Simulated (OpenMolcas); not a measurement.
# Pd⁴⁺ among point charges: CASSCF and CASPT2 levels and susceptibility, part 2 of 2

Aim: the splitting of the states of Pd⁴⁺ in the field of 6 point charges, its lowest levels with spin-orbit coupling and its magnetic susceptibility.

OpenMolcas 26.06; ANO-RCC-VDZP, DKH2, active space 6 electrons in 5 orbitals (4d), orbitals: per spin and parity. Surroundings: 6 point charges of -1.5 e arranged as a tetragonal octahedron (D4h), 2.03 Å from the ion, with the axial distance 2.294 Å.

## Step 7: CASPT2: IPEA 0.25, imaginary shift 0.1 (closed shells correlated: 4s 4p)

Input file a.inp:

```
>>> COPY JOB001 $Project.JobIph
&CASPT2
Multistate=5 1 2 3 4 5
NoMult
Frozen=8 6
IPEA=0.25
Imaginary=0.1
MaxIter=60
WThr=0.0 0.3 0.05
PrWF=0.5
NoMix
>>> COPY JOB002 $Project.JobIph
&CASPT2
Multistate=45 1 2 3 4 5 6 7 8 9 10 11 12 13 14 15 16 17 18 19 20 21 22
23 24 25 26 27 28 29 30 31 32 33 34 35 36 37 38 39 40 41 42 43 44 45
NoMult
Frozen=8 6
IPEA=0.25
Imaginary=0.1
MaxIter=60
WThr=0.0 0.3 0.05
PrWF=0.5
NoMix
>>> COPY JOB003 $Project.JobIph
&CASPT2
Multistate=50 1 2 3 4 5 6 7 8 9 10 11 12 13 14 15 16 17 18 19 20 21 22
23 24 25 26 27 28 29 30 31 32 33 34 35 36 37 38 39 40 41 42 43 44 45 46
47 48 49 50
NoMult
Frozen=8 6
IPEA=0.25
Imaginary=0.1
MaxIter=60
WThr=0.0 0.3 0.05
PrWF=0.5
NoMix
```

Started as:

```bash
> OMP_NUM_THREADS=1 MOLCAS_MEM=1689 MOLCAS_PROJECT=a pymolcas a.inp > a.log
```

Standard output:

```text
Orbital specifications:
      -----------------------

      Symmetry species                           1   2
                                                ag  au
      Frozen orbitals                            8   6
      Inactive orbitals                          1   3
      Active orbitals                            5   0
      Secondary orbitals                         7  13
      Deleted orbitals                           0   0
      Number of basis functions                 21  22
Type of calculation                        SS-CASPT2
      Fock operator                              state-specific
      IPEA shift                                 0.25
      Real shift                                 0.00
      Imaginary shift                            0.10
      The input orbitals will be transformed to quasi-canonical
Reference energy:       -5047.2014477407
      E2 (Non-variational):      -0.2506419951
      Shift correction:          -0.0000975564
      E2 (Variational):          -0.2507395515
      Total energy:           -5047.4521872922
      Residual norm:              0.0000000729
      Reference weight:           0.95474
      Contributions to the CASPT2 correlation energy
      Active & Virtual Only:         -0.0794283572
      One Inactive Excited:          -0.1180580726
      Two Inactive Excited:          -0.0531555652
Reference energy:       -5047.2014477407
      E2 (Non-variational):      -0.2506419951
      Shift correction:          -0.0000975564
      E2 (Variational):          -0.2507395515
      Total energy:           -5047.4521872922
      Residual norm:              0.0000000729
      Reference weight:           0.95474
      Contributions to the CASPT2 correlation energy
      Active & Virtual Only:         -0.0794283572
      One Inactive Excited:          -0.1180580726
      Two Inactive Excited:          -0.0531555652
::    CASPT2 Root  1     Total energy:  -5047.45218729
::    CASPT2 Root  2     Total energy:  -5047.45218729
::    CASPT2 Root  3     Total energy:  -5047.44192494
::    CASPT2 Root  4     Total energy:  -5047.44030479
::    CASPT2 Root  5     Total energy:  -5047.42076227
Orbital specifications:
      -----------------------

      Symmetry species                           1   2
                                                ag  au
      Frozen orbitals                            8   6
      Inactive orbitals                          1   3
      Active orbitals                            5   0
      Secondary orbitals                         7  13
      Deleted orbitals                           0   0
      Number of basis functions                 21  22
Type of calculation                        SS-CASPT2
      Fock operator                              state-specific
      IPEA shift                                 0.25
      Real shift                                 0.00
      Imaginary shift                            0.10
      The input orbitals will be transformed to quasi-canonical
Reference energy:       -5047.1131069872
      E2 (Non-variational):      -0.2539305487
      Shift correction:          -0.0000954970
      E2 (Variational):          -0.2540260458
      Total energy:           -5047.3671330330
      Residual norm:              0.0000005984
      Reference weight:           0.95472
      Contributions to the CASPT2 correlation energy
      Active & Virtual Only:         -0.0781786204
      One Inactive Excited:          -0.1231867706
      Two Inactive Excited:          -0.0525651577
Reference energy:       -5047.1131069872
      E2 (Non-variational):      -0.2539305498
      Shift correction:          -0.0000954970
      E2 (Variational):          -0.2540260469
      Total energy:           -5047.3671330341
      Residual norm:              0.0000005984
      Reference weight:           0.95472
      Contributions to the CASPT2 correlation energy
      Active & Virtual Only:         -0.0781786216
      One Inactive Excited:          -0.1231867721
      Two Inactive Excited:          -0.0525651562
::    CASPT2 Root  1     Total energy:  -5047.36713303
::    CASPT2 Root  2     Total energy:  -5047.36713303
::    CASPT2 Root  3     Total energy:  -5047.36104665
::    CASPT2 Root  4     Total energy:  -5047.36265391
::    CASPT2 Root  5     Total energy:  -5047.35725507
::    CASPT2 Root  6     Total energy:  -5047.35725507
::    CASPT2 Root  7     Total energy:  -5047.35617738
::    CASPT2 Root  8     Total energy:  -5047.35449356
::    CASPT2 Root  9     Total energy:  -5047.35449356
::    CASPT2 Root 10     Total energy:  -5047.34963228
::    CASPT2 Root 11     Total energy:  -5047.34666403
::    CASPT2 Root 12     Total energy:  -5047.34935807
::    CASPT2 Root 13     Total energy:  -5047.34935807
::    CASPT2 Root 14     Total energy:  -5047.34399562
::    CASPT2 Root 15     Total energy:  -5047.34759473
::    CASPT2 Root 16     Total energy:  -5047.33784744
::    CASPT2 Root 17     Total energy:  -5047.33784744
::    CASPT2 Root 18     Total energy:  -5047.33996259
::    CASPT2 Root 19     Total energy:  -5047.33996259
::    CASPT2 Root 20     Total energy:  -5047.33942293
::    CASPT2 Root 21     Total energy:  -5047.33373676
::    CASPT2 Root 22     Total energy:  -5047.33373676
::    CASPT2 Root 23     Total energy:  -5047.33441707
::    CASPT2 Root 24     Total energy:  -5047.32957787
::    CASPT2 Root 25     Total energy:  -5047.32587307
::    CASPT2 Root 26     Total energy:  -5047.32075111
::    CASPT2 Root 27     Total energy:  -5047.32070817
::    CASPT2 Root 28     Total energy:  -5047.31725568
::    CASPT2 Root 29     Total energy:  -5047.31367309
::    CASPT2 Root 30     Total energy:  -5047.31367309
Orbital specifications:
      -----------------------

      Symmetry species                           1   2
                                                ag  au
      Frozen orbitals                            8   6
      Inactive orbitals                          1   3
      Active orbitals                            5   0
      Secondary orbitals                         7  13
      Deleted orbitals                           0   0
      Number of basis functions                 21  22
Type of calculation                        SS-CASPT2
      Fock operator                              state-specific
      IPEA shift                                 0.25
      Real shift                                 0.00
      Imaginary shift                            0.10
      The input orbitals will be transformed to quasi-canonical
Reference energy:       -5047.0753791893
      E2 (Non-variational):      -0.2512594916
      Shift correction:          -0.0000906675
      E2 (Variational):          -0.2513501591
      Total energy:           -5047.3267293484
      Residual norm:              0.0000002158
      Reference weight:           0.95603
      Contributions to the CASPT2 correlation energy
      Active & Virtual Only:         -0.0766424194
      One Inactive Excited:          -0.1220541267
      Two Inactive Excited:          -0.0525629455
Reference energy:       -5047.0668036044
      E2 (Non-variational):      -0.2541689819
      Shift correction:          -0.0000953781
      E2 (Variational):          -0.2542643600
      Total energy:           -5047.3210679645
      Residual norm:              0.0000004104
      Reference weight:           0.95472
      Contributions to the CASPT2 correlation energy
      Active & Virtual Only:         -0.0761529784
      One Inactive Excited:          -0.1276227328
      Two Inactive Excited:          -0.0503932707
::    CASPT2 Root  1     Total energy:  -5047.32672935
::    CASPT2 Root  2     Total energy:  -5047.32106796
::    CASPT2 Root  3     Total energy:  -5047.32106796
::    CASPT2 Root  4     Total energy:  -5047.31690888
::    CASPT2 Root  5     Total energy:  -5047.31203697
::    CASPT2 Root  6     Total energy:  -5047.31203697
::    CASPT2 Root  7     Total energy:  -5047.31048351
::    CASPT2 Root  8     Total energy:  -5047.30986970
::    CASPT2 Root  9     Total energy:  -5047.30764274
::    CASPT2 Root 10     Total energy:  -5047.30405936
::    CASPT2 Root 11     Total energy:  -5047.30145863
::    CASPT2 Root 12     Total energy:  -5047.30134716
::    CASPT2 Root 13     Total energy:  -5047.30134716
::    CASPT2 Root 14     Total energy:  -5047.29845475
::    CASPT2 Root 15     Total energy:  -5047.29542504
::    CASPT2 Root 16     Total energy:  -5047.28857373
::    CASPT2 Root 17     Total energy:  -5047.28857373
::    CASPT2 Root 18     Total energy:  -5047.28842466
::    CASPT2 Root 19     Total energy:  -5047.28697925
::    CASPT2 Root 20     Total energy:  -5047.28825318
::    CASPT2 Root 21     Total energy:  -5047.28568470
::    CASPT2 Root 22     Total energy:  -5047.28568471
::    CASPT2 Root 23     Total energy:  -5047.28989554
::    CASPT2 Root 24     Total energy:  -5047.27441500
::    CASPT2 Root 25     Total energy:  -5047.28113463
::    CASPT2 Root 26     Total energy:  -5047.28113463
::    CASPT2 Root 27     Total energy:  -5047.27122557
::    CASPT2 Root 28     Total energy:  -5047.26086300
::    CASPT2 Root 29     Total energy:  -5047.25465555
::    CASPT2 Root 30     Total energy:  -5047.25465555
```

This run took 5.1 s in all on 1 thread, shared host.

SS-CASPT2: lowest energy less the reference's lowest, -0.2507 hartree; reference weights 0.945 to 0.956.

States without spin-orbit coupling:

```tsv
state	degeneracy	E (cm-1)	free-ion L (%)
5E	2	0	D (100)
5B2	1	2252	D (100)
5A1	1	2608	D (100)
5B1	1	6897	D (100)
3E	2	18667	H (69)
3B2	1	19650	H (66)
3A2	1	20003	H (76)
3E	2	20835	H (90)
3A2	1	21072	H (61)
3E	2	21441	H (66)
3B1	1	22508	H (74)
3E	2	22568	P (42)
3A2	1	22955	P (66)
3A1	1	23160	H (96)
3B2	1	23745	G (35)
3E	2	24630	F (47)
3B1	1	24749	F (83)
3E	2	25095	H (37)
3B2	1	25848	F (58)
3E	2	25997	G (45)
3A1	1	26910	G (100)
1A1	1	27535	I (54)
3A2	1	27723	H (47)
1E	2	28777	I (69)
```

With spin-orbit coupling:

```json
{"E (cm-1)": "0", "Degeneracy": "1", "Label": "B2", "2S+1": "5", "g": ""}
{"E (cm-1)": "80", "Degeneracy": "2", "Label": "E", "2S+1": "5", "g": "0.00 0.00 7.29"}
{"E (cm-1)": "160", "Degeneracy": "1", "Label": "B1", "2S+1": "5", "g": ""}
{"E (cm-1)": "260", "Degeneracy": "2", "Label": "E", "2S+1": "5", "g": "0.00 0.00 0.10"}
{"E (cm-1)": "310", "Degeneracy": "1", "Label": "A1", "2S+1": "5", "g": ""}
{"E (cm-1)": "1700", "Degeneracy": "1", "Label": "A2", "2S+1": "5", "g": ""}
{"E (cm-1)": "2000", "Degeneracy": "2", "Label": "E", "2S+1": "5", "g": "0.00 0.00 5.16"}
{"E (cm-1)": "2710", "Degeneracy": "1", "Label": "A1", "2S+1": "5", "g": ""}
{"E (cm-1)": "2780", "Degeneracy": "1", "Label": "A2", "2S+1": "5", "g": ""}
{"E (cm-1)": "3670", "Degeneracy": "2", "Label": "E", "2S+1": "5", "g": "0.00 0.00 5.20"}
{"E (cm-1)": "3830", "Degeneracy": "1", "Label": "B2", "2S+1": "5", "g": ""}
{"E (cm-1)": "4290", "Degeneracy": "1", "Label": "B1", "2S+1": "5", "g": ""}
{"E (cm-1)": "4400", "Degeneracy": "1", "Label": "B2", "2S+1": "5", "g": ""}
{"E (cm-1)": "4780", "Degeneracy": "2", "Label": "E", "2S+1": "5", "g": "0.00 0.00 3.71"}
{"E (cm-1)": "4860", "Degeneracy": "1", "Label": "A1", "2S+1": "5", "g": ""}
{"E (cm-1)": "8330", "Degeneracy": "1", "Label": "B1", "2S+1": "5", "g": ""}
{"E (cm-1)": "8450", "Degeneracy": "2", "Label": "E", "2S+1": "5", "g": "0.00 0.00 2.43"}
{"E (cm-1)": "8730", "Degeneracy": "1", "Label": "A1", "2S+1": "5", "g": ""}
{"E (cm-1)": "8750", "Degeneracy": "1", "Label": "A2", "2S+1": "5", "g": ""}
{"E (cm-1)": "18330", "Degeneracy": "1", "Label": "B1", "2S+1": "3", "g": ""}
{"E (cm-1)": "18630", "Degeneracy": "1", "Label": "A1", "2S+1": "3", "g": ""}
{"E (cm-1)": "18790", "Degeneracy": "2", "Label": "E", "2S+1": "3", "g": "0.00 0.00 1.47"}
{"E (cm-1)": "18940", "Degeneracy": "1", "Label": "B2", "2S+1": "3", "g": ""}
{"E (cm-1)": "19980", "Degeneracy": "1", "Label": "A1", "2S+1": "3", "g": ""}
```

Powder χT (cm³ K/mol): 0.14 at 2 K, 0.36 at 5 K, 0.71 at 10 K, 1.43 at 20 K, 3.10 at 50 K, 4.14 at 100 K, 4.49 at 150 K, 4.65 at 200 K, 4.74 at 250 K, 4.79 at 300 K.

## Step 8: The methods side by side

A. CASSCF
B. SS-CASPT2, IPEA 0.25, imaginary shift 0.1 (closed shells correlated: 4s 4p)

```tsv
method	ground state	first state of that spin (cm-1)	first gap with spin-orbit (cm-1)	χT at 300 K
A	5E	5B2 2221	84.8	4.85
B	5E	5B2 2252	80.1	4.79
```

## Step 9: What came out

The summary covers parts 1 to 2.

```
                                            quantity                                                                        value
                                              method  SS-CASPT2, IPEA 0.25, imaginary shift 0.1 (closed shells correlated: 4s 4p)
                              spin-free ground state                                               5E, 2-fold in its orbital part
first state of the same spin within the active space                                                             5B2 at 2250 cm⁻¹
                                        lowest level                                                                    1-fold B2
                                          next level                                                                    80.1 cm⁻¹
                                         χT at 300 K                                                               4.79 cm³ K/mol
                           effective moment at 300 K                                                                      6.19 μB
```

Cost by method:

```tsv
method	time of its own steps	time with the reference
A. CASSCF	21 s	21 s
B. SS-CASPT2, IPEA 0.25, imaginary shift 0.1, +4s 4p	5.1 s	27 s
```

Times are of one thread on a shared host.

What this shows: The spin-free ground state (5E) comes to 100 % from free-ion D terms and keeps the highest spin of the shell. χT at 300 K is 4.79, against 3.01 cm³ K/mol for the spin alone, so orbital moment adds to it. An active space of the d shell alone favours high spin; real ions in strong fields can be low spin. The field of point charges can differ much from that of real complexes. With metal d orbitals alone active, the gaps between spin states are rough; where two lie within a few thousand cm-1, their order is open. Point charges carry no covalency, so the field is a model and not that of real ligands.
